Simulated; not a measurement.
# C₃H₅AlO: single points with varied inputs

Aim: run C₃H₅AlO under a spread of inputs, and see what each costs and gives.

Program: an electronic-structure code, Gaussian basis. Level of theory: the settings change from run to run. These are calculated values, not measurements.

## Step 1: The relaxed structure

The structure was relaxed beforehand with PBE0-D4 in a triple-zeta def2 set.

SMILES `C=[C]1O[CH2][AlH]1`, 10 atoms, charge 0, spin multiplicity 1.

Atoms are counted from 1 here; the program's logs count them from 0.

Bond lengths: C1–C2 1.331 Å, C1–H6 1.082 Å, C1–H7 1.086 Å, C2–O3 1.387 Å, C2–Al5 1.943 Å, O3–C4 1.452 Å, C4–Al5 1.974 Å, C4–H8 1.094 Å, C4–H9 1.094 Å, Al5–H10 1.585 Å. Angles: C2–C1–H6 119.5°, C2–C1–H7 122.3°, H6–C1–H7 118.2°, C1–C2–O3 121.7°, C1–C2–Al5 147.4°, O3–C2–Al5 91.0°, C2–O3–C4 108.9°, O3–C4–Al5 87.8°, O3–C4–H8 109.3°, O3–C4–H9 109.3°, Al5–C4–H8 119.9°, Al5–C4–H9 119.9°, H8–C4–H9 108.0°, C2–Al5–C4 72.3°, C2–Al5–H10 143.5°, C4–Al5–H10 144.2°.

## Step 2: CAM-B3LYP/cc-pVDZ

in.yaml reads:

```yaml
crystal:
  periodic: [false, false, false]
  atoms:
    - {symbol: C, position_ang: [1.079089, -1.095540, -1.316121]}
    - {symbol: C, position_ang: [0.384748, -0.320547, -0.485631]}
    - {symbol: O, position_ang: [-0.223087, -0.832287, 0.650639]}
    - {symbol: C, position_ang: [-0.900103, 0.246134, 1.348617]}
    - {symbol: Al, position_ang: [-0.265776, 1.462308, -0.071122]}
    - {symbol: H, position_ang: [1.539162, -0.659377, -2.192545]}
    - {symbol: H, position_ang: [1.203937, -2.160873, -1.147003]}
    - {symbol: H, position_ang: [-0.495040, 0.331823, 2.361302]}
    - {symbol: H, position_ang: [-1.965654, 0.011587, 1.429621]}
    - {symbol: H, position_ang: [-0.274076, 2.965571, -0.574756]}
basis:
  gaussian: {orbitals: cc-pVDZ}
hamiltonian: {xc: {name: CAM-B3LYP}}
output: {forces: true}
```

Run with:

```bash
> dft run in.yaml --threads 2 --pin off --events-out ev --progress --plain --max-ram 4352MiB
```

What it wrote, shortened:

```text
Functional definition: CAM-B3LYP
  name "CAM-B3LYP"
  cite "Yanai, Tew & Handy, Chem. Phys. Lett. 393, 51 (2004) doi:10.1016/j.cplett.2004.06.011"
  cite "Iikura, Tsuneda, Yanai & Hirao, J. Chem. Phys. 115, 3540 (2001) doi:10.1063/1.1383587"
  cite "Becke, Phys. Rev. A 38, 3098 (1988) doi:10.1103/PhysRevA.38.3098"
  cite "Lee, Yang & Parr, Phys. Rev. B 37, 785 (1988) doi:10.1103/PhysRevB.37.785"
  cite "Vosko, Wilk & Nusair, Can. J. Phys. 58, 1200 (1980) doi:10.1139/p80-159"
[...]
  # Exact exchange under (alpha + beta erf(omega r))/r, Becke's under what is left of 1/r.
[...]
920 factors; integrals over basis functions are off by at most 1.2e-3 eV
348 factors; integrals over basis functions are off by at most 1.2e-5 eV
[...]
mean field -11831.83025942 eV, -434.8117421310 hartree, gradient 5.3e-5 eV, S^2 0.000000; 0 other end points of the search recorded, 0 dependent functions left out
[...]
reference -11831.83038490 eV, -434.8117467424 hartree; 22, 22 occupied and 77, 77 virtual orbitals, 920 factors
Total energy: -11831.83038490 eV, -434.8117467424 hartree
Atom 0 at     1.079089    -1.095540    -1.316121 Å, force     0.031306     0.000102    -0.048385 eV/Å
Atom 1 at     0.384748    -0.320547    -0.485631 Å, force    -0.043267     0.061871     0.047305 eV/Å
Atom 2 at    -0.223087    -0.832287     0.650639 Å, force    -0.023917    -0.153203     0.089950 eV/Å
Atom 3 at    -0.900103     0.246134     1.348617 Å, force     0.108324    -0.008993    -0.168109 eV/Å
Atom 4 at    -0.265776     1.462308    -0.071122 Å, force    -0.005151     0.247472    -0.076972 eV/Å
Atom 5 at     1.539162    -0.659377    -2.192545 Å, force     0.128354     0.125279    -0.246433 eV/Å
Atom 6 at     1.203937    -2.160873    -1.147003 Å, force     0.005077    -0.259886     0.081120 eV/Å
Atom 7 at    -0.495040     0.331823     2.361302 Å, force     0.091047     0.039991     0.279743 eV/Å
Atom 8 at    -1.965654     0.011587     1.429621 Å, force    -0.291196    -0.043242     0.037626 eV/Å
Atom 9 at    -0.274076     2.965571    -0.574756 Å, force    -0.000577    -0.009391     0.004155 eV/Å
Dipole moment:    -0.114048     0.443656     0.027559 e Å
```

Wall time 3 s (2 threads of Arm Neoverse V1, shared host).

Largest force 0.305 eV/Å, dipole 2.20 D.

## Step 3: HSE06/def2-mTZVPP

This run has multiplicity 3, atoms shaken by 0.15 Å, high accuracy.

in.yaml reads:

```yaml
crystal:
  periodic: [false, false, false]
  atoms:
    - {symbol: C, position_ang: [1.163796, -0.852729, -1.462830]}
    - {symbol: C, position_ang: [0.492860, -0.424510, -0.655452]}
    - {symbol: O, position_ang: [-0.236496, -0.855255, 0.557050]}
    - {symbol: C, position_ang: [-0.786335, 0.111133, 1.337010]}
    - {symbol: Al, position_ang: [-0.601135, 1.616991, -0.155835]}
    - {symbol: H, position_ang: [1.255725, -0.721176, -2.028170]}
    - {symbol: H, position_ang: [0.965413, -1.933555, -1.152825]}
    - {symbol: H, position_ang: [-0.336096, 0.565335, 2.215561]}
    - {symbol: H, position_ang: [-1.760818, 0.175257, 1.408739]}
    - {symbol: H, position_ang: [-0.193217, 3.043235, -0.406715]}
basis:
  gaussian: {orbitals: def2-mTZVPP}
magnetization: {spin_polarized: true, initial_magnetization: 2}
hamiltonian: {xc: {name: HSE06}}
accuracy: high
```

Launched as before.

What it wrote, shortened:

```text
Functional definition: HSE06
  name "HSE06"
  cite "Heyd, Scuseria & Ernzerhof, J. Chem. Phys. 118, 8207 (2003) doi:10.1063/1.1564060"
  cite "Krukau, Vydrov, Izmaylov & Scuseria, J. Chem. Phys. 125, 224106 (2006) doi:10.1063/1.2404663"
  cite "Heyd & Scuseria, J. Chem. Phys. 120, 7274 (2004) doi:10.1063/1.1668634"
  cite "Ernzerhof & Perdew, J. Chem. Phys. 109, 3313 (1998) doi:10.1063/1.476928"
  cite "Perdew, Burke & Ernzerhof, Phys. Rev. Lett. 77, 3865 (1996) doi:10.1103/PhysRevLett.77.3865"
  parent pbe
[...]
  # The whole range is PBE's own exchange, as in plane waves. The composition of these papers is wPBEh.
[...]
2735 factors; integrals over basis functions are off by at most 1.5e-8 eV
114 factors; integrals over basis functions are off by at most 9.9e-10 eV
[...]
mean field -11806.20835703 eV, -433.8701545854 hartree, gradient 5.7e-8 eV, S^2 2.004099; 3 other end points of the search recorded, 0 dependent functions left out
reference -11806.20836136 eV, -433.8701547445 hartree; 23, 21 occupied and 105, 107 virtual orbitals, 2735 factors
Total energy: -11806.20836136 eV, -433.8701547445 hartree
```

Wall time 19 s (2 threads of Arm Neoverse V1, shared host); peak memory 0.77 GiB.

⟨S²⟩ 2.004.

## Step 4: SPW92/cc-pVTZ-DK

in.yaml reads:

```yaml
crystal:
  periodic: [false, false, false]
  atoms:
    - {symbol: C, position_ang: [1.079089, -1.095540, -1.316121]}
    - {symbol: C, position_ang: [0.384748, -0.320547, -0.485631]}
    - {symbol: O, position_ang: [-0.223087, -0.832287, 0.650639]}
    - {symbol: C, position_ang: [-0.900103, 0.246134, 1.348617]}
    - {symbol: Al, position_ang: [-0.265776, 1.462308, -0.071122]}
    - {symbol: H, position_ang: [1.539162, -0.659377, -2.192545]}
    - {symbol: H, position_ang: [1.203937, -2.160873, -1.147003]}
    - {symbol: H, position_ang: [-0.495040, 0.331823, 2.361302]}
    - {symbol: H, position_ang: [-1.965654, 0.011587, 1.429621]}
    - {symbol: H, position_ang: [-0.274076, 2.965571, -0.574756]}
basis:
  gaussian: {orbitals: cc-pVTZ-DK}
hamiltonian: {xc: {name: SPW92}}
output: {forces: true}
```

Launched as before.

What it wrote, shortened:

```text
Functional definition: SPW92
  name "SPW92"
  cite "Dirac, Proc. Camb. Phil. Soc. 26, 376 (1930) doi:10.1017/S0305004100016108"
  cite "Slater, Phys. Rev. 81, 385 (1951) doi:10.1103/PhysRev.81.385"
  cite "Perdew & Wang, Phys. Rev. B 45, 13244 (1992) doi:10.1103/PhysRevB.45.13244"
[...]
1232 factors; their error is unknown
[...]
mean field -11777.87068782 eV, -432.8287644498 hartree, gradient 2.2e-5 eV, S^2 0.000000; 0 other end points of the search recorded, 0 dependent functions left out
[...]
reference -11777.87073152 eV, -432.8287660558 hartree; 22, 22 occupied and 202, 202 virtual orbitals, 1232 factors
Total energy: -11777.87073152 eV, -432.8287660558 hartree
Relativity: scalar
Atom 0 at     1.079089    -1.095540    -1.316121 Å, force    -0.105160     0.141249     0.118516 eV/Å
Atom 1 at     0.384748    -0.320547    -0.485631 Å, force    -0.156087    -0.062403     0.268219 eV/Å
Atom 2 at    -0.223087    -0.832287     0.650639 Å, force     0.035291     0.210563    -0.128779 eV/Å
Atom 3 at    -0.900103     0.246134     1.348617 Å, force     0.268982    -0.129650    -0.380197 eV/Å
Atom 4 at    -0.265776     1.462308    -0.071122 Å, force    -0.006462    -0.137349     0.057369 eV/Å
Atom 5 at     1.539162    -0.659377    -2.192545 Å, force     0.126886     0.136969    -0.248012 eV/Å
Atom 6 at     1.203937    -2.160873    -1.147003 Å, force     0.019609    -0.311388     0.075889 eV/Å
Atom 7 at    -0.495040     0.331823     2.361302 Å, force     0.116630     0.047133     0.271572 eV/Å
Atom 8 at    -1.965654     0.011587     1.429621 Å, force    -0.295931    -0.042699     0.010219 eV/Å
Atom 9 at    -0.274076     2.965571    -0.574756 Å, force    -0.003756     0.147575    -0.044796 eV/Å
Dipole moment:    -0.105946     0.365209     0.041737 e Å
```

It took 3 s on 2 threads of Arm Neoverse V1, shared host.

Largest force 0.483 eV/Å, dipole 1.84 D.

## Step 5: PBE0/cc-pVTZ-DK

This run has high accuracy, the search for lower states set to full.

Changes to in.yaml since step 4:

```diff
@@ -15,3 +15,4 @@
   gaussian: {orbitals: cc-pVTZ-DK}
-hamiltonian: {xc: {name: SPW92}}
-output: {forces: true}
+hamiltonian: {xc: {name: PBE0}}
+accuracy: high
+scf: {lower_state_search: full}
```

Same command.

What it wrote:

```text
Functional definition: PBE0
  name "PBE0"
  cite "Adamo & Barone, J. Chem. Phys. 110, 6158 (1999) doi:10.1063/1.478522"
  cite "Perdew, Burke & Ernzerhof, Phys. Rev. Lett. 77, 3865 (1996) doi:10.1103/PhysRevLett.77.3865"
  parent pbe
  parameter a = 0.25
  parameter kappa = 0.804
  parameter beta = 0.06672455060314922
  exchange = (1 - a)*pbe_x(kappa = kappa, mu = beta*pi^2/3) + a*exact_x
  correlation = pbe_c(beta = beta)
4010 factors; integrals over basis functions are off by at most 7.3e-9 eV
mean field evaluation 1: about -11833.4978 eV, gradient 5.8e1 eV
mean field evaluation 2: about -11833.7265 eV, gradient 5.8e1 eV
mean field evaluation 4: about -11840.7885 eV, gradient 1.9e1 eV
mean field evaluation 8: about -11841.7579 eV, gradient 1.7e0 eV
mean field evaluation 16: about -11841.7794 eV, gradient 8.8e-4 eV
mean field -11841.77944732 eV, -435.1773680427 hartree, gradient 5.2e-8 eV, S^2 0.000000; 0 other end points of the search recorded, 0 dependent functions left out
reference -11841.77945056 eV, -435.1773681617 hartree; 22, 22 occupied and 202, 202 virtual orbitals, 4010 factors
Total energy: -11841.77945056 eV, -435.1773681617 hartree
Relativity: scalar
```

Wall time 26 s (2 threads of Arm Neoverse V1, shared host); peak memory 1.4 GiB.

## Step 6: B97M-V/def2-TZVP

Changes to in.yaml since step 5:

```diff
@@ -14,5 +14,4 @@
 basis:
-  gaussian: {orbitals: cc-pVTZ-DK}
-hamiltonian: {xc: {name: PBE0}}
-accuracy: high
-scf: {lower_state_search: full}
+  gaussian: {orbitals: def2-TZVP}
+hamiltonian: {xc: {name: B97M-V}}
+output: {forces: true}
```

Same command.

What it wrote, shortened:

```text
Functional definition: B97M-V
  name "B97M-V"
  cite "Mardirossian & Head-Gordon, J. Chem. Phys. 142, 074111 (2015) doi:10.1063/1.4907719"
  cite "Becke, J. Chem. Phys. 107, 8554 (1997) doi:10.1063/1.475007"
  cite "Vydrov & Van Voorhis, J. Chem. Phys. 133, 244103 (2010) doi:10.1063/1.3521275"
  # Of w^i u^j: cxij and so on, Table III.
[...]
  gx(w, u) = cx00 + cx01*u + cx02*u^2 + (cx10 + cx11*u)*w
  gss(w, u) = css00 + css02*u^2 + css10*w + (css32*w^3 + css42*w^4)*u^2
  gos(w, u) = cos00 + cos01*u + cos03*u^3 + cos10*w + cos32*w^3*u^2
[...]
      + integral(e_c_pw_mod_opposite_spin*gos(b97_w_opposite, b97_u_opposite)) + vv10(b, c)
1170 factors; their error is unknown
[...]
mean field -11834.48579186 eV, -434.9093311485 hartree, gradient 6.0e-5 eV, S^2 0.000000; 0 other end points of the search recorded, 0 dependent functions left out
[...]
Atom 0 at     1.079089    -1.095540    -1.316121 Å, force     0.055775    -0.129263    -0.042489 eV/Å
Atom 1 at     0.384748    -0.320547    -0.485631 Å, force     0.045617     0.261545    -0.161776 eV/Å
Atom 2 at    -0.223087    -0.832287     0.650639 Å, force     0.033299    -0.258591     0.035826 eV/Å
Atom 3 at    -0.900103     0.246134     1.348617 Å, force    -0.140886     0.253715     0.135031 eV/Å
Atom 4 at    -0.265776     1.462308    -0.071122 Å, force     0.004894    -0.068248     0.015685 eV/Å
Atom 5 at     1.539162    -0.659377    -2.192545 Å, force    -0.083155    -0.094604     0.163213 eV/Å
Atom 6 at     1.203937    -2.160873    -1.147003 Å, force    -0.000365     0.152123    -0.051938 eV/Å
Atom 7 at    -0.495040     0.331823     2.361302 Å, force    -0.079971    -0.057908    -0.134266 eV/Å
Atom 8 at    -1.965654     0.011587     1.429621 Å, force     0.165322    -0.004467     0.021211 eV/Å
Atom 9 at    -0.274076     2.965571    -0.574756 Å, force    -0.000531    -0.054301     0.019504 eV/Å
Dipole moment:    -0.101650     0.368242     0.033916 e Å
```

Wall time 15 s (2 threads of Arm Neoverse V1, shared host).

Largest force 0.320 eV/Å, dipole 1.84 D.

## Step 7: revPBE/def2-SVP

Changes to in.yaml since step 6:

```diff
@@ -14,4 +14,3 @@
 basis:
-  gaussian: {orbitals: def2-TZVP}
-hamiltonian: {xc: {name: B97M-V}}
-output: {forces: true}
+  gaussian: {orbitals: def2-SVP}
+hamiltonian: {xc: {name: revPBE}}
```

The command is unchanged.

What it wrote:

```text
Functional definition: revPBE
  name "revPBE"
  cite "Zhang & Yang, Phys. Rev. Lett. 80, 890 (1998) doi:10.1103/PhysRevLett.80.890"
  cite "Perdew, Burke & Ernzerhof, Phys. Rev. Lett. 77, 3865 (1996) doi:10.1103/PhysRevLett.77.3865"
  parameter kappa = 1.245
  parameter beta = 0.06672455060314922
  exchange = pbe_x(kappa = kappa, mu = beta*pi^2/3)
  correlation = pbe_c(beta = beta)
1100 factors; their error is unknown
mean field evaluation 1: about -11814.8347 eV, gradient 6.1e1 eV
mean field evaluation 2: about -11760.7805 eV, gradient 1.3e2 eV
mean field evaluation 4: about -11824.3604 eV, gradient 2.1e1 eV
mean field evaluation 8: about -11825.3832 eV, gradient 4.9e-1 eV
mean field evaluation 16: about -11825.3207 eV, gradient 2.9e-5 eV
mean field -11825.32067413 eV, -434.5725192840 hartree, gradient 2.9e-5 eV, S^2 0.000000; 0 other end points of the search recorded, 0 dependent functions left out
reference -11825.32072238 eV, -434.5725210570 hartree; 22, 22 occupied and 77, 77 virtual orbitals, 1100 factors
Total energy: -11825.32072238 eV, -434.5725210570 hartree
```

It took 1.4 s on 2 threads of Arm Neoverse V1, shared host.

## Step 8: B97/pcseg-2

Options: charge +1, multiplicity 2, a grid of angular degree 11, high accuracy.

Changes to in.yaml since step 7:

```diff
@@ -14,3 +14,6 @@
 basis:
-  gaussian: {orbitals: def2-SVP}
-hamiltonian: {xc: {name: revPBE}}
+  gaussian: {orbitals: pcseg-2, final_grid: {core_spheres: 5, valence_spheres: 4, degree: 11}}
+total_charge: 1
+magnetization: {spin_polarized: true, initial_magnetization: 1}
+hamiltonian: {xc: {name: B97}}
+accuracy: high
```

The command is unchanged.

What it wrote, shortened:

```text
Functional definition: B97
  name "B97"
  cite "Becke, J. Chem. Phys. 107, 8554 (1997) doi:10.1063/1.475007"
[...]
      + integral(e_c_pw_opposite_spin*poly(b97_u_opposite, cos0, cos1, cos2))
4136 factors; integrals over basis functions are off by at most 1.9e-8 eV
[...]
mean field -11825.66417070 eV, -434.5851425501 hartree, gradient 7.5e-8 eV, S^2 0.761911; 4 other end points of the search recorded, 0 dependent functions left out
reference -11825.66417400 eV, -434.5851426714 hartree; 22, 21 occupied and 202, 203 virtual orbitals, 4136 factors
Total energy: -11825.66417400 eV, -434.5851426714 hartree
```

Wall time 32 s (2 threads of Arm Neoverse V1, shared host); peak memory 1.5 GiB.

⟨S²⟩ 0.762.

## Step 9: wB97M-V/6-31G

Changes to in.yaml since step 8:

```diff
@@ -14,6 +14,3 @@
 basis:
-  gaussian: {orbitals: pcseg-2, final_grid: {core_spheres: 5, valence_spheres: 4, degree: 11}}
-total_charge: 1
-magnetization: {spin_polarized: true, initial_magnetization: 1}
-hamiltonian: {xc: {name: B97}}
-accuracy: high
+  gaussian: {orbitals: 6-31G}
+hamiltonian: {xc: {name: wB97M-V}}
```

Launched as before.

What it wrote, shortened:

```text
Functional definition: wB97M-V
  name "wB97M-V"
  cite "Mardirossian & Head-Gordon, J. Chem. Phys. 144, 214110 (2016) doi:10.1063/1.4952647"
  cite "Becke, J. Chem. Phys. 107, 8554 (1997) doi:10.1063/1.475007"
  cite "Vydrov & Van Voorhis, J. Chem. Phys. 133, 244103 (2010) doi:10.1063/1.3521275"
  # Of w^i u^j: cxij and so on, Table III.
[...]
  gx(w, u) = 1 - cx + cx01*u + cx10*w
  gss(w, u) = css00 + css04*u^4 + css10*w + css20*w^2 + css43*w^4*u^3
  gos(w, u) = cos00 + cos10*w + (cos20 + cos21*u)*w^2 + (cos60 + cos61*u)*w^6
[...]
      + integral(e_c_pw_mod_opposite_spin*gos(b97_w_opposite, b97_u_opposite)) + vv10(b, c)
754 factors; integrals over basis functions are off by at most 2.4e-4 eV
290 factors; integrals over basis functions are off by at most 3.8e-6 eV
[...]
mean field -11829.25265371 eV, -434.7170168683 hartree, gradient 5.9e-5 eV, S^2 0.000000; 0 other end points of the search recorded, 0 dependent functions left out
reference -11829.25270452 eV, -434.7170187358 hartree; 22, 22 occupied and 37, 37 virtual orbitals, 754 factors
Total energy: -11829.25270452 eV, -434.7170187358 hartree
```

It took 7.5 s on 2 threads of Arm Neoverse V1, shared host.

## Step 10: PBE/STO-3G

Options: D3(BJ) with three-body dispersion.

Changes to in.yaml since step 9:

```diff
@@ -14,3 +14,4 @@
 basis:
-  gaussian: {orbitals: 6-31G}
-hamiltonian: {xc: {name: wB97M-V}}
+  gaussian: {orbitals: STO-3G}
+hamiltonian: {xc: {name: PBE}, dispersion: d3bjatm}
+output: {forces: true}
```

Launched as before.

What it wrote, shortened:

```text
Functional definition: PBE
  name "PBE"
  cite "Perdew, Burke & Ernzerhof, Phys. Rev. Lett. 77, 3865 (1996) doi:10.1103/PhysRevLett.77.3865"
  parent pbe
[...]
448 factors; integrals over basis functions are off by at most 5.1e-5 eV
[...]
mean field -11678.02862554 eV, -429.1596363364 hartree, gradient 1.9e-5 eV, S^2 0.000000; 0 other end points of the search recorded, 0 dependent functions left out
[...]
reference -11678.02864961 eV, -429.1596372210 hartree; 22, 22 occupied and 12, 12 virtual orbitals, 448 factors
Total energy: -11678.21969024 eV, -429.1666578346 hartree
Atom 0 at     1.079089    -1.095540    -1.316121 Å, force     0.554564    -0.575899    -0.677262 eV/Å
Atom 1 at     0.384748    -0.320547    -0.485631 Å, force    -0.455157     3.046594    -0.328732 eV/Å
Atom 2 at    -0.223087    -0.832287     0.650639 Å, force    -0.070911    -3.574318     1.342094 eV/Å
Atom 3 at    -0.900103     0.246134     1.348617 Å, force     0.030660     2.273311    -0.830700 eV/Å
Atom 4 at    -0.265776     1.462308    -0.071122 Å, force     0.065202     0.401713    -0.241500 eV/Å
Atom 5 at     1.539162    -0.659377    -2.192545 Å, force     0.347848     0.113187    -0.588777 eV/Å
Atom 6 at     1.203937    -2.160873    -1.147003 Å, force     0.145804    -0.577774    -0.031817 eV/Å
Atom 7 at    -0.495040     0.331823     2.361302 Å, force     0.247242     0.115671     0.814741 eV/Å
Atom 8 at    -1.965654     0.011587     1.429621 Å, force    -0.841188    -0.121325     0.125268 eV/Å
Atom 9 at    -0.274076     2.965571    -0.574756 Å, force    -0.024065    -1.101160     0.416687 eV/Å
Dipole moment:    -0.169652     0.601587     0.061148 e Å
```

Wall time 0.95 s (2 threads of Arm Neoverse V1, shared host).

Largest force 3.819 eV/Å, dipole 3.02 D.

## Step 11: The runs in one table

| level | charge | multiplicity | geometry | functions | energy (eV) | time |
| --- | --- | --- | --- | --- | --- | --- |
| CAM-B3LYP/cc-pVDZ | 0 | 1 | relaxed | 99 | -11831.830 | 3 s |
| HSE06/def2-mTZVPP | 0 | 3 | shaken | 128 | -11806.208 | 19 s |
| SPW92/cc-pVTZ-DK | 0 | 1 | relaxed | 224 | -11777.871 | 3 s |
| PBE0/cc-pVTZ-DK | 0 | 1 | relaxed | 224 | -11841.779 | 26 s |
| B97M-V/def2-TZVP | 0 | 1 | relaxed | 191 | -11834.486 | 15 s |
| revPBE/def2-SVP | 0 | 1 | relaxed | 99 | -11825.321 | 1.4 s |
| B97/pcseg-2 | 1 | 2 | relaxed | 224 | -11825.664 | 32 s |
| wB97M-V/6-31G | 0 | 1 | relaxed | 59 | -11829.253 | 7.5 s |
| PBE/STO-3G | 0 | 1 | relaxed | 34 | -11678.220 | 0.95 s |

## Step 12: Results

| quantity | value |
| --- | --- |
| runs | 9 |
| quickest | PBE/STO-3G, 0.95 s |
| slowest | B97/pcseg-2, 32 s |
| spread of total energies, same state and geometry | 163.6 eV |
| dipole, same state and geometry | 1.84 to 3.02 D |

B97/pcseg-2 took 34 times as long as PBE/STO-3G. The jobs differ in tasks and options as well as level. Total energies at one charge and spin differ by 164 eV between levels, so only differences within one level mean anything. Some of these runs are scalar-relativistic and others not, which shifts the totals of all-electron atoms past neon by eV; core potentials, where a basis has them, take the core out of the total altogether. At the PBE0-D4/def2-TZVP geometry and in the same state, runs without warnings or point charges leave forces up to 3.82 eV/Å (PBE/STO-3G). At that geometry and state the dipole changes by 64 % between the lowest and highest value.
